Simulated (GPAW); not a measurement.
A run of GPAW 26.7.0 is set up as follows.

File run.py:

```python
from ase import Atoms
from ase.calculators.mixing import SumCalculator
from ase.filters import FrechetCellFilter
from ase.io import write
from ase.optimize import BFGS
from dftd3.ase import DFTD3
from gpaw import GPAW, PW, setup_paths

setup_paths.insert(0, '.')

atoms = Atoms(['Au', 'Au', 'Au', 'In'],
              cell=[[3.1605898, 0.0, 0.0],
                    [-1.5802949, 2.7371510577, 0.0],
                    [0.0, 0.0, 9.057575]],
              scaled_positions=[[0.3333333333, 0.6666666667, 0.751605],
                                [0.3333333333, 0.6666666667, 0.248395],
                                [0.6666666667, 0.3333333333, 0.5],
                                [0.6666666667, 0.3333333333, 0.0]],
              pbc=True)

calc = GPAW(mode=PW(600),
            xc='PBEsol',
            kpts={'size': (6, 6, 2), 'gamma': True},
            occupations={'name': 'fermi-dirac', 'width': 0.05},
            nbands=42,
            convergence={'density': 1e-05, 'forces': 0.0001},
            maxiter=150,
            txt='gpaw.txt')
atoms.calc = SumCalculator([calc, DFTD3(method='pbesol', damping='d3zero')])
opt = BFGS(FrechetCellFilter(atoms), trajectory='relax.traj', logfile='-')
done = opt.run(fmax=0.02, steps=60)
calc.write('gs.gpw')
write('result.traj', atoms)
print('Converged:', done)
print('Cell:', atoms.cell.cellpar().round(4))
print('Volume:', round(atoms.get_volume(), 4))
print(atoms.get_scaled_positions().round(5))
```

Potentials or basis: PAW data sets generated in the run's folder for this functional, pw.

The run is started by

```bash
$ gpaw-setup -f PBEsol Au In
$ OMP_NUM_THREADS=1 python run.py
```

(1) Estimate the relaxed cell.

(2) Estimate the band gap on the k mesh.

Results:

(1) a = 3.300 Å, b = 3.300 Å, c = 7.983 Å, α = 90.00°, β = 90.00°, γ = 120.00°.

(2) none (metal or under the smearing width).

Caveat: the k mesh is coarse (spacing up to 0.38 Å⁻¹), so the values aren't converged; the real-space grid changes only in steps as the cell moves.

Timing: the PBEsol+D3 cell relaxation behind this (4 atoms in its input) took 9.9 min (wall time) on one thread of Arm Neoverse V1. The host was shared, so the time is rough.
